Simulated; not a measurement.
**CHGaS (triplet): correlated methods under varied settings at a displaced geometry (v1)**

What do other methods and options give for CHGaS (triplet) at this geometry, and how long do they take?

The runs use an electronic-structure code, Gaussian basis; the settings change from run to run.

26 further runs of the same task are left out: 2 for a known fault of the program, 10 that didn't finish, 14 set aside as unsound or not needed.

## 1. The geometry

The geometry is a PBE0/def2-TZVP stationary point (not a proven minimum) with its atoms shifted at random (size 0.040 Å). No spin-orbit coupling is included. The filled d shell of Ga may be among the frozen orbitals whatever the setting's name suggests; the logs give the count.

4 atoms, charge 0, spin multiplicity 3.

Atoms are counted from 1 here; the program's logs count them from 0.

Bond lengths: Ga1–C2 2.004 Å, C2–S3 1.716 Å, S3–H4 1.288 Å. Angles: Ga1–C2–S3 165.8°, C2–S3–H4 100.9°.

## 2. HF/STO-3G

File in.yaml:

```yaml
crystal:
  periodic: [false, false, false]
  atoms:
    - {symbol: Ga, position_ang: [0.002336, -0.317455, 2.452239]}
    - {symbol: C, position_ang: [0.001461, -0.125878, 0.457515]}
    - {symbol: S, position_ang: [0.049468, -0.382819, -1.238677]}
    - {symbol: H, position_ang: [-0.053266, 0.826152, -1.671076]}
basis:
  gaussian: {orbitals: STO-3G}
magnetization: {spin_polarized: false, initial_magnetization: 2}
hamiltonian: {xc: hf}
scf: {lower_state_search: full}
output: {forces: true, orbitals: {seedname: orbitals}}
```

Command:

```console
$ dft run in.yaml --threads 1 --pin off --events-out ev --progress --plain --max-ram 2393MiB
```

The log of the run:

```text
Functional definition: HF
  name "HF"
  cite "Fock, Z. Phys. 61, 126 (1930) doi:10.1007/BF01340294"
  parent pbe
  exchange = exact_x
  correlation = 0
350 factors; integrals over basis functions are off by at most 4.4e-5 eV
mean field evaluation 1: about -63451.3914 eV, gradient 9.9e0 eV
mean field evaluation 2: about -63451.4312 eV, gradient 9.9e0 eV
mean field evaluation 4: about -63452.6209 eV, gradient 4.3e0 eV
mean field evaluation 8: about -63453.4256 eV, gradient 1.2e0 eV
mean field evaluation 16: about -63453.5070 eV, gradient 3.2e-1 eV
mean field evaluation 32: about -63453.5822 eV, gradient 1.2e-5 eV
mean field evaluation 64: about -63449.6240 eV, gradient 2.0e0 eV
mean field evaluation 96: about -63453.1010 eV, gradient 6.8e0 eV
mean field evaluation 128: about -63449.4191 eV, gradient 2.5e1 eV
mean field evaluation 160: about -63453.4921 eV, gradient 2.8e-1 eV
mean field evaluation 192: about -63455.0945 eV, gradient 6.4e0 eV
mean field evaluation 224: about -63454.4703 eV, gradient 9.4e0 eV
mean field evaluation 256: about -63450.5435 eV, gradient 4.8e0 eV
mean field evaluation 288: about -63449.2537 eV, gradient 1.3e1 eV
mean field evaluation 320: about -63456.9413 eV, gradient 1.9e0 eV
mean field evaluation 352: about -63444.3191 eV, gradient 4.5e1 eV
mean field evaluation 384: about -63454.3682 eV, gradient 1.1e1 eV
mean field evaluation 416: about -63439.3709 eV, gradient 4.6e1 eV
mean field evaluation 448: about -63455.2642 eV, gradient 2.9e0 eV
mean field evaluation 480: about -63455.1833 eV, gradient 1.6e0 eV
mean field evaluation 512: about -63453.5251 eV, gradient 3.4e0 eV
mean field evaluation 544: about -63457.0022 eV, gradient 7.1e-1 eV
mean field evaluation 576: about -63457.0045 eV, gradient 3.9e-1 eV
mean field evaluation 608: about -63455.5165 eV, gradient 6.9e0 eV
mean field evaluation 640: about -63454.2055 eV, gradient 8.3e0 eV
mean field evaluation 672: about -63453.4654 eV, gradient 2.5e-1 eV
mean field evaluation 704: about -63393.1644 eV, gradient 5.1e1 eV
mean field evaluation 736: about -63456.7276 eV, gradient 6.8e-1 eV
mean field evaluation 768: about -63453.3993 eV, gradient 1.7e0 eV
mean field evaluation 800: about -63453.0979 eV, gradient 3.4e0 eV
mean field evaluation 832: about -63453.1761 eV, gradient 2.2e-1 eV
mean field evaluation 864: about -63452.9135 eV, gradient 4.4e0 eV
mean field evaluation 896: about -63453.5373 eV, gradient 2.7e-1 eV
mean field evaluation 928: about -63457.1639 eV, gradient 8.4e-2 eV
mean field evaluation 960: about -63457.1640 eV, gradient 4.9e-2 eV
mean field evaluation 992: about -63457.0994 eV, gradient 6.3e-1 eV
mean field evaluation 1024: about -63449.6068 eV, gradient 1.3e1 eV
mean field evaluation 1056: about -63450.1499 eV, gradient 7.6e0 eV
mean field -63457.17378562 eV, -2332.0081238043 hartree, gradient 1.3e-6 eV, S^2 2.000000; 13 other end points of the search recorded, 0 dependent functions left out
the calculation of the forces begins
reference -63457.17378562 eV, -2332.0081238043 hartree; 28, 26 occupied and 5, 7 virtual orbitals, 350 factors
Total energy: -63457.17378562 eV, -2332.0081238043 hartree
Atom 0 at     0.002336    -0.317455     2.452239 Å, force     0.001034     0.408832    -5.374578 eV/Å
Atom 1 at     0.001461    -0.125878     0.457515 Å, force     0.032564    -0.386374     3.385154 eV/Å
Atom 2 at     0.049468    -0.382819    -1.238677 Å, force     0.163208    -2.249353     2.508720 eV/Å
Atom 3 at    -0.053266     0.826152    -1.671076 Å, force    -0.196806     2.226895    -0.519296 eV/Å
Dipole moment:    -0.005459     0.124392    -0.644992 e Å
```

Wall time 9 s (1 thread of Arm Neoverse N1, shared host).

## 3. CCSD on ROHF/6-31G

Changes to in.yaml since step 2:

```diff
@@ -8,6 +8,5 @@
 basis:
-  gaussian: {orbitals: STO-3G}
+  gaussian: {orbitals: 6-31G, point_charges: [{charge: 0.50, position_ang: [4.646, -0.611, 0.057]}]}
 magnetization: {spin_polarized: false, initial_magnetization: 2}
-hamiltonian: {xc: hf}
-scf: {lower_state_search: full}
-output: {forces: true, orbitals: {seedname: orbitals}}
+correlation: {method: ccsd, electrons: outside_noble_gas, diis_vectors: 4}
+output: {forces: true}
```

Same command.

The log of the run:

```text
Functional definition: HF
  name "HF"
  cite "Fock, Z. Phys. 61, 126 (1930) doi:10.1007/BF01340294"
  parent pbe
  exchange = exact_x
  correlation = 0
552 factors; integrals over basis functions are off by at most 2.6e-4 eV
mean field evaluation 1: about -64183.0017 eV, gradient 1.2e1 eV
mean field evaluation 2: about -64183.0649 eV, gradient 1.2e1 eV
mean field evaluation 4: about -64184.3788 eV, gradient 3.6e0 eV
mean field evaluation 8: about -64184.4980 eV, gradient 3.9e-1 eV
mean field evaluation 16: about -64184.5005 eV, gradient 2.7e-6 eV
mean field evaluation 32: about -64181.2214 eV, gradient 6.6e0 eV
mean field evaluation 64: about -64182.0603 eV, gradient 4.3e0 eV
mean field evaluation 96: about -64180.8490 eV, gradient 6.2e-1 eV
mean field evaluation 128: about -64180.4969 eV, gradient 1.2e0 eV
mean field evaluation 160: about -64179.5076 eV, gradient 4.3e-1 eV
mean field evaluation 192: about -64181.8404 eV, gradient 3.6e0 eV
mean field evaluation 224: about -64179.9403 eV, gradient 5.4e-4 eV
mean field -64184.50053467 eV, -2358.7368888319 hartree, gradient 2.7e-6 eV, S^2 2.000000; 4 other end points of the search recorded, 0 dependent functions left out
mean field evaluation 256: about -64184.6720 eV, gradient 5.1e-1 eV
determinant -64184.50053467 eV, -2358.7368888319 hartree, with singles and doubles -64189.14556127 eV, -2358.9075904111 hartree
determinant -64181.59335424 eV, -2358.6300519217 hartree, with singles and doubles -64186.98267405 eV, -2358.8281057720 hartree
20 core orbitals not correlated: weight in the atoms' cores, before any rotation towards them, 0.979 or more for the frozen orbitals, at most 0.011 for the correlated occupied ones
reference -64184.50053467 eV, -2358.7368888319 hartree; 8, 6 occupied and 25, 27 virtual orbitals, 552 factors
second order -3.59258907 eV of doubles, -0.10621873 eV of singles
cycle   1  -4.64500589 eV  change    2.1e-5 eV  update   2.2e-3
cycle   2  -4.64520954 eV  change   -2.0e-4 eV  update   1.8e-3
cycle   3  -4.64540536 eV  change   -2.0e-4 eV  update   1.3e-3
cycle   4  -4.64585893 eV  change   -4.5e-4 eV  update   6.6e-4
cycle   5  -4.64632796 eV  change   -4.7e-4 eV  update   2.5e-4
cycle   6  -4.64646976 eV  change   -1.4e-4 eV  update   1.4e-4
cycle   7  -4.64646038 eV  change    9.4e-6 eV  update   7.8e-5
cycle   8  -4.64637346 eV  change    8.7e-5 eV  update   3.1e-5
cycle   9  -4.64634254 eV  change    3.1e-5 eV  update   1.4e-5
cycle  10  -4.64633231 eV  change    1.0e-5 eV  update   9.6e-6
cycle  11  -4.64633771 eV  change   -5.4e-6 eV  update   6.3e-6
cycle  12  -4.64634283 eV  change   -5.1e-6 eV  update   3.7e-6
cycle  13  -4.64634527 eV  change   -2.4e-6 eV  update   2.5e-6
cycle  14  -4.64634572 eV  change   -4.6e-7 eV  update   1.9e-6
cycle  15  -4.64634546 eV  change    2.6e-7 eV  update   1.2e-6
the calculation of the forces begins
Total energy: -64189.14688013 eV, -2358.9076388783 hartree
Atom 0 at     0.002336    -0.317455     2.452239 Å, force    -0.060575    -0.016633     0.332864 eV/Å
Atom 1 at     0.001461    -0.125878     0.457515 Å, force     0.016423     0.386890     2.187851 eV/Å
Atom 2 at     0.049468    -0.382819    -1.238677 Å, force     0.351960    -3.082545    -1.525584 eV/Å
Atom 3 at    -0.053266     0.826152    -1.671076 Å, force    -0.278370     2.719339    -0.974913 eV/Å
Dipole moment:    -0.130417     0.250457     0.007869 e Å
```

Run time: 12 s. Hardware: 1 thread of Arm Neoverse N1, shared host.

From the report: correlation -4.6463 eV; T1 0.035; largest double amplitude 0.06.

## 4. MP2 on UHF/cc-pVDZ

File in.yaml:

```yaml
crystal:
  periodic: [false, false, false]
  atoms:
    - {symbol: Ga, position_ang: [0.002336, -0.317455, 2.452239]}
    - {symbol: C, position_ang: [0.001461, -0.125878, 0.457515]}
    - {symbol: S, position_ang: [0.049468, -0.382819, -1.238677]}
    - {symbol: H, position_ang: [-0.053266, 0.826152, -1.671076]}
basis:
  gaussian: {orbitals: cc-pVDZ}
magnetization: {spin_polarized: true, initial_magnetization: 2}
correlation: {method: mp2, electrons: valence}
output: {forces: true}
```

Launched as before.

The log of the run:

```text
Functional definition: HF
  name "HF"
  cite "Fock, Z. Phys. 61, 126 (1930) doi:10.1007/BF01340294"
  parent pbe
  exchange = exact_x
  correlation = 0
696 factors; integrals over basis functions are off by at most 1.1e-3 eV
mean field evaluation 1: about -64193.0253 eV, gradient 1.1e1 eV
mean field evaluation 2: about -64193.0312 eV, gradient 1.1e1 eV
mean field evaluation 4: about -64194.6201 eV, gradient 2.8e0 eV
mean field evaluation 8: about -64194.8166 eV, gradient 2.2e-1 eV
mean field evaluation 16: about -64194.6190 eV, gradient 1.3e0 eV
mean field evaluation 32: about -64194.0774 eV, gradient 6.7e0 eV
mean field -64194.81918038 eV, -2359.1160920675 hartree, gradient 2.0e-6 eV, S^2 2.056691; 5 other end points of the search recorded, 0 dependent functions left out
15 core orbitals not correlated: weight in the atoms' cores, before any rotation towards them, 1.000 or more for the frozen orbitals, at most 0.000 for the correlated occupied ones
reference -64194.81918038 eV, -2359.1160920675 hartree; 13, 11 occupied and 36, 38 virtual orbitals, 696 factors
second order -7.54141481 eV of doubles, -0.00000000 eV of singles
the calculation of the forces begins
Total energy: -64202.36059518 eV, -2359.3932339499 hartree
Atom 0 at     0.002336    -0.317455     2.452239 Å, force    -0.006570     0.042520     0.060134 eV/Å
Atom 1 at     0.001461    -0.125878     0.457515 Å, force     0.000442     0.045716    -0.012064 eV/Å
Atom 2 at     0.049468    -0.382819    -1.238677 Å, force     0.184288    -2.147031     0.495011 eV/Å
Atom 3 at    -0.053266     0.826152    -1.671076 Å, force    -0.178161     2.058795    -0.543081 eV/Å
Dipole moment:    -0.011592     0.162952    -0.127070 e Å
```

It took 7.5 s on 1 thread of Arm Neoverse N1, shared host.

From the report: ⟨S²⟩ of the determinant 2.057 (pure triplet: 2.00).

## 5. NEVPT2(4,5)/6-31G

Changes to in.yaml since step 4:

```diff
@@ -8,5 +8,5 @@
 basis:
-  gaussian: {orbitals: cc-pVDZ}
-magnetization: {spin_polarized: true, initial_magnetization: 2}
-correlation: {method: mp2, electrons: valence}
+  gaussian: {orbitals: 6-31G}
+magnetization: {spin_polarized: false, initial_magnetization: 2}
+correlation: {method: sc_nevpt2, electrons: outside_noble_gas, active_space: {window: {electrons: 4, orbitals: 5}}}
 output: {forces: true}
```

Launched as before.

The log of the run:

```text
Functional definition: HF
  name "HF"
  cite "Fock, Z. Phys. 61, 126 (1930) doi:10.1007/BF01340294"
  parent pbe
  exchange = exact_x
  correlation = 0
552 factors; integrals over basis functions are off by at most 2.6e-4 eV
mean field evaluation 1: about -64182.9738 eV, gradient 1.2e1 eV
mean field evaluation 2: about -64183.0365 eV, gradient 1.2e1 eV
mean field evaluation 4: about -64184.3460 eV, gradient 3.6e0 eV
mean field evaluation 8: about -64184.4597 eV, gradient 4.1e-1 eV
mean field evaluation 16: about -64184.4623 eV, gradient 2.6e-6 eV
mean field evaluation 32: about -64182.6273 eV, gradient 3.6e0 eV
mean field -64184.46231985 eV, -2358.7354844635 hartree, gradient 2.6e-6 eV, S^2 2.000000; 3 other end points of the search recorded, 0 dependent functions left out
reference -64184.46231985 eV, -2358.7354844635 hartree; 28, 26 occupied and 25, 27 virtual orbitals, 552 factors
state -64185.07196187 eV, -2358.7578883944 hartree
state -64185.07196187 eV, -2358.7578883944 hartree; corrected -64188.34710713 eV, -2358.8782477626 hartree
state -64185.06414738 eV, -2358.7576012171 hartree
state -64185.06414738 eV, -2358.7576012171 hartree; corrected -64188.16812647 eV, -2358.8716703446 hartree
state -64185.07196187 eV, -2358.7578883944 hartree; corrected -64188.34710713 eV, -2358.8782477626 hartree
the orbitals are reached from a further start. From the first start the search ends at -64185.06411610 eV, -2358.7576000677 hartree
the calculation of the forces begins
WARN: the results are in doubt because close orbitals or states may skew the forces
Total energy: -64188.34710713 eV, -2358.8782477626 hartree
Atom 0 at     0.002336    -0.317455     2.452239 Å, force    -0.001822     0.001562     0.061606 eV/Å
Atom 1 at     0.001461    -0.125878     0.457515 Å, force    -0.058304     0.332546     2.074717 eV/Å
Atom 2 at     0.049468    -0.382819    -1.238677 Å, force     0.277244    -2.880006    -1.252827 eV/Å
Atom 3 at    -0.053266     0.826152    -1.671076 Å, force    -0.217117     2.545898    -0.883495 eV/Å
Dipole moment:    -0.020392     0.243313    -0.021534 e Å
In doubt: close orbitals or states may skew the forces
```

Wall time 9 s (1 thread of Arm Neoverse N1, shared host).

From the report: 100 determinants; active occupations 1.92, 1.00, 1.00, 0.04, 0.04. The program marks this result as in doubt; its last lines say why.

## 6. BCCD on UHF/cc-pVDZ

File in.yaml:

```yaml
crystal:
  periodic: [false, false, false]
  atoms:
    - {symbol: Ga, position_ang: [0.002336, -0.317455, 2.452239]}
    - {symbol: C, position_ang: [0.001461, -0.125878, 0.457515]}
    - {symbol: S, position_ang: [0.049468, -0.382819, -1.238677]}
    - {symbol: H, position_ang: [-0.053266, 0.826152, -1.671076]}
basis:
  gaussian: {orbitals: cc-pVDZ}
magnetization: {spin_polarized: true, initial_magnetization: 2}
correlation: {method: bccd, electrons: outside_noble_gas, diis_vectors: 1}
output: {forces: true}
```

The command is unchanged.

The log of the run:

```text
Functional definition: HF
  name "HF"
  cite "Fock, Z. Phys. 61, 126 (1930) doi:10.1007/BF01340294"
  parent pbe
  exchange = exact_x
  correlation = 0
696 factors; integrals over basis functions are off by at most 1.1e-3 eV
mean field evaluation 1: about -64193.0253 eV, gradient 1.1e1 eV
mean field evaluation 2: about -64193.0312 eV, gradient 1.1e1 eV
mean field evaluation 4: about -64194.6201 eV, gradient 2.8e0 eV
mean field evaluation 8: about -64194.8166 eV, gradient 2.2e-1 eV
mean field evaluation 16: about -64194.2809 eV, gradient 6.0e0 eV
mean field evaluation 32: about -64194.7770 eV, gradient 5.9e-1 eV
mean field evaluation 64: about -64192.3401 eV, gradient 3.8e-1 eV
mean field evaluation 96: about -64191.4653 eV, gradient 1.2e-2 eV
mean field evaluation 128: about -64190.7954 eV, gradient 7.7e-4 eV
mean field evaluation 160: about -64191.7647 eV, gradient 1.6e0 eV
mean field -64194.81918038 eV, -2359.1160920675 hartree, gradient 2.0e-6 eV, S^2 2.056691; 9 other end points of the search recorded, 0 dependent functions left out
determinant -64194.81918038 eV, -2359.1160920675 hartree, with singles and doubles -64203.04813429 eV, -2359.4185005462 hartree
determinant -64192.53143318 eV, -2359.0320189089 hartree, with singles and doubles -64200.94351740 eV, -2359.3411573019 hartree
determinant -64192.34630591 eV, -2359.0252156070 hartree, with singles and doubles -64200.54554965 eV, -2359.3265322569 hartree
determinant -64192.15177507 eV, -2359.0180667307 hartree, with singles and doubles -64201.14020382 eV, -2359.3483853947 hartree
determinant -64191.46521621 eV, -2358.9928361579 hartree, with singles and doubles -64199.84342032 eV, -2359.3007294799 hartree
20 core orbitals not correlated: weight in the atoms' cores, before any rotation towards them, 0.992 or more for the frozen orbitals, at most 0.004 for the correlated occupied ones
reference -64194.81918038 eV, -2359.1160920675 hartree; 8, 6 occupied and 36, 38 virtual orbitals, 696 factors
second order -7.06150347 eV of doubles, -0.00000000 eV of singles
cycle   1  -8.20774950 eV  change    2.1e-2 eV  update   1.1e-2
cycle   2  -8.20968666 eV  change   -1.9e-3 eV  update   4.1e-3
cycle   3  -8.20590526 eV  change    3.8e-3 eV  update   2.8e-3
cycle   4  -8.20591248 eV  change   -7.2e-6 eV  update   1.8e-3
cycle   5  -8.20548734 eV  change    4.3e-4 eV  update   9.4e-4
cycle   6  -8.20563693 eV  change   -1.5e-4 eV  update   5.5e-4
cycle   7  -8.20571335 eV  change   -7.6e-5 eV  update   3.4e-4
cycle   8  -8.20569828 eV  change    1.5e-5 eV  update   2.7e-4
cycle   9  -8.20573696 eV  change   -3.9e-5 eV  update   1.9e-4
cycle  10  -8.20569645 eV  change    4.1e-5 eV  update   1.4e-4
cycle  11  -8.20571825 eV  change   -2.2e-5 eV  update   8.3e-5
cycle  12  -8.20570323 eV  change    1.5e-5 eV  update   6.4e-5
cycle  13  -8.20570806 eV  change   -4.8e-6 eV  update   5.1e-5
cycle  14  -8.20569736 eV  change    1.1e-5 eV  update   4.0e-5
cycle  15  -8.20570421 eV  change   -6.8e-6 eV  update   2.7e-5
cycle  16  -8.20569977 eV  change    4.4e-6 eV  update   2.0e-5
cycle  17  -8.20570191 eV  change   -2.1e-6 eV  update   1.6e-5
cycle  18  -8.20569972 eV  change    2.2e-6 eV  update   1.4e-5
cycle  19  -8.20570184 eV  change   -2.1e-6 eV  update   1.1e-5
cycle  20  -8.20569999 eV  change    1.9e-6 eV  update   7.8e-6
cycle  21  -8.20570117 eV  change   -1.2e-6 eV  update   6.1e-6
cycle  22  -8.20570051 eV  change    6.6e-7 eV  update   5.2e-6
cycle  23  -8.20570109 eV  change   -5.9e-7 eV  update   4.3e-6
cycle  24  -8.20570045 eV  change    6.4e-7 eV  update   3.4e-6
cycle  25  -8.20570093 eV  change   -4.8e-7 eV  update   2.5e-6
cycle  26  -8.20570063 eV  change    3.1e-7 eV  update   2.0e-6
cycle  27  -8.20570085 eV  change   -2.2e-7 eV  update   1.6e-6
cycle  28  -8.20570072 eV  change    1.3e-7 eV  update   1.4e-6
cycle  29  -8.20570086 eV  change   -1.4e-7 eV  update   1.1e-6
cycle  30  -8.20570073 eV  change    1.2e-7 eV  update   7.9e-7
cycle  31  -8.20570083 eV  change   -9.9e-8 eV  update   6.3e-7
cycle  32  -8.20570073 eV  change    1.1e-7 eV  update   5.3e-7
cycle  33  -8.20570089 eV  change   -1.6e-7 eV  update   4.5e-7
cycle  34  -8.20570080 eV  change    9.0e-8 eV  update   3.5e-7
the calculation of the forces begins
Total energy: -64203.02488117 eV, -2359.4176460099 hartree
Atom 0 at     0.002336    -0.317455     2.452239 Å, force    -0.001471    -0.014966     0.231282 eV/Å
Atom 1 at     0.001461    -0.125878     0.457515 Å, force    -0.018293     0.192908     0.091147 eV/Å
Atom 2 at     0.049468    -0.382819    -1.238677 Å, force     0.204557    -2.315994     0.249180 eV/Å
Atom 3 at    -0.053266     0.826152    -1.671076 Å, force    -0.184793     2.138052    -0.571609 eV/Å
Dipole moment:    -0.012002     0.161084    -0.094081 e Å
```

Wall time 35 s (1 thread of Arm Neoverse N1, shared host); peak memory 0.27 GiB.

From the report: ⟨S²⟩ of the determinant 2.057 (pure triplet: 2.00); correlation -8.2057 eV; largest double amplitude 0.07.

## 7. MP2 on ROHF/cc-pVDZ

Changes to in.yaml since step 6:

```diff
@@ -9,4 +9,3 @@
   gaussian: {orbitals: cc-pVDZ}
-magnetization: {spin_polarized: true, initial_magnetization: 2}
-correlation: {method: bccd, electrons: outside_noble_gas, diis_vectors: 1}
-output: {forces: true}
+magnetization: {spin_polarized: false, initial_magnetization: 2}
+correlation: {method: mp2, electrons: outside_noble_gas}
```

Launched as before.

The log of the run:

```text
Functional definition: HF
  name "HF"
  cite "Fock, Z. Phys. 61, 126 (1930) doi:10.1007/BF01340294"
  parent pbe
  exchange = exact_x
  correlation = 0
696 factors; integrals over basis functions are off by at most 1.1e-3 eV
mean field evaluation 1: about -64193.0655 eV, gradient 1.3e1 eV
mean field evaluation 2: about -64193.0712 eV, gradient 1.3e1 eV
mean field evaluation 4: about -64194.4213 eV, gradient 4.0e0 eV
mean field evaluation 8: about -64194.5614 eV, gradient 1.7e-1 eV
mean field evaluation 16: about -64194.2486 eV, gradient 4.2e0 eV
mean field -64194.56214159 eV, -2359.1066460664 hartree, gradient 4.8e-6 eV, S^2 2.000000; 3 other end points of the search recorded, 0 dependent functions left out
mean field evaluation 32: about -64194.8168 eV, gradient 2.2e-1 eV
20 core orbitals not correlated: weight in the atoms' cores, before any rotation towards them, 0.993 or more for the frozen orbitals, at most 0.003 for the correlated occupied ones
reference -64194.56214159 eV, -2359.1066460664 hartree; 8, 6 occupied and 36, 38 virtual orbitals, 696 factors
second order -7.22361893 eV of doubles, -0.13278896 eV of singles
Total energy: -64201.91854948 eV, -2359.3769890699 hartree
```

Wall time 6.5 s (1 thread of Arm Neoverse N1, shared host).

(Continued in part 2 of 2.)
